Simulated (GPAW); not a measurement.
Input of a GPAW 26.7.0 run:

run.py

```python
from ase import Atoms
from ase.eos import EquationOfState
from ase.io import Trajectory
from ase.units import GPa
from gpaw import GPAW, PW

atoms = Atoms(['Zr', 'Zr', 'Zr', 'S', 'S'],
              cell=[[2.9025379727, 1.6757810799, 3.4877732718],
                    [-2.9025379727, 1.6757810799, 3.4877732718],
                    [0.0, -3.3515621597, 3.4877732718]],
              scaled_positions=[[0.838727, 0.5, 0.161273],
                                [0.5, 0.161273, 0.838727],
                                [0.161273, 0.838727, 0.5],
                                [0.665023, 0.665023, 0.665023],
                                [0.334977, 0.334977, 0.334977]],
              pbc=True)

traj = Trajectory('eos.traj', 'w')
volumes, energies = [], []
for x in [0.94, 0.96, 0.98, 1.0, 1.02, 1.04, 1.06]:
    a = atoms.copy()
    a.set_cell(atoms.cell * x**(1 / 3), scale_atoms=True)
    calc = GPAW(mode=PW(600),
                xc='MGGA_X_R2SCAN+MGGA_C_R2SCAN',
                kpts={'size': (4, 4, 4), 'gamma': True},
                occupations={'name': 'fermi-dirac', 'width': 0.05},
                nbands=44,
                convergence={'density': 1e-05, 'energy': 1e-05},
                maxiter=150,
                txt=f'eos-{x:.2f}.txt')
    a.calc = calc
    energies.append(a.get_potential_energy(force_consistent=True))
    volumes.append(a.get_volume())
    p = -a.get_stress()[:3].mean() / GPa
    calc.write(f'eos-{x:.2f}.gpw')
    traj.write(a)
    print(f'{x:.2f} {volumes[-1]:10.4f} A^3 {energies[-1]:14.6f} eV {p:9.3f} GPa', flush=True)

v0, e0, B = EquationOfState(volumes, energies, eos='birchmurnaghan').fit()
print(f'V0 = {v0:.4f} A^3, E0 = {e0:.6f} eV, B0 = {B / GPa:.2f} GPa')
```

Potentials or basis: GPAW PAW data sets (gpaw-data 1.2.1), pw.

The run is started by

```console
$ OMP_NUM_THREADS=1 python run.py
```

Task: What does it give for the equilibrium volume?

Result: 20.21 Å³/atom (rough: see the caveat).

Task: Estimate the bulk modulus at fixed shape and positions.

Result: 125 GPa (rough).

Energy against volume, from the lowest point:
```tsv
volume (Å³/atom)	energy (meV/atom)
19.136	23.87
19.543	8.64
19.950	0.86
20.358	0.00
20.765	5.31
21.172	16.16
21.579	31.95
```

Caveat: the cell was scaled at fixed shape and fractional positions, which overstates the stiffness of a crystal with free parameters, most of all of layers and chains; the PAW data sets were made with another functional, which shifts forces and pressure a little.

Cost: the r2SCAN equation of state behind this (5 atoms in its input) took 22 min on one thread of Arm Neoverse V1. The host was shared with other jobs.
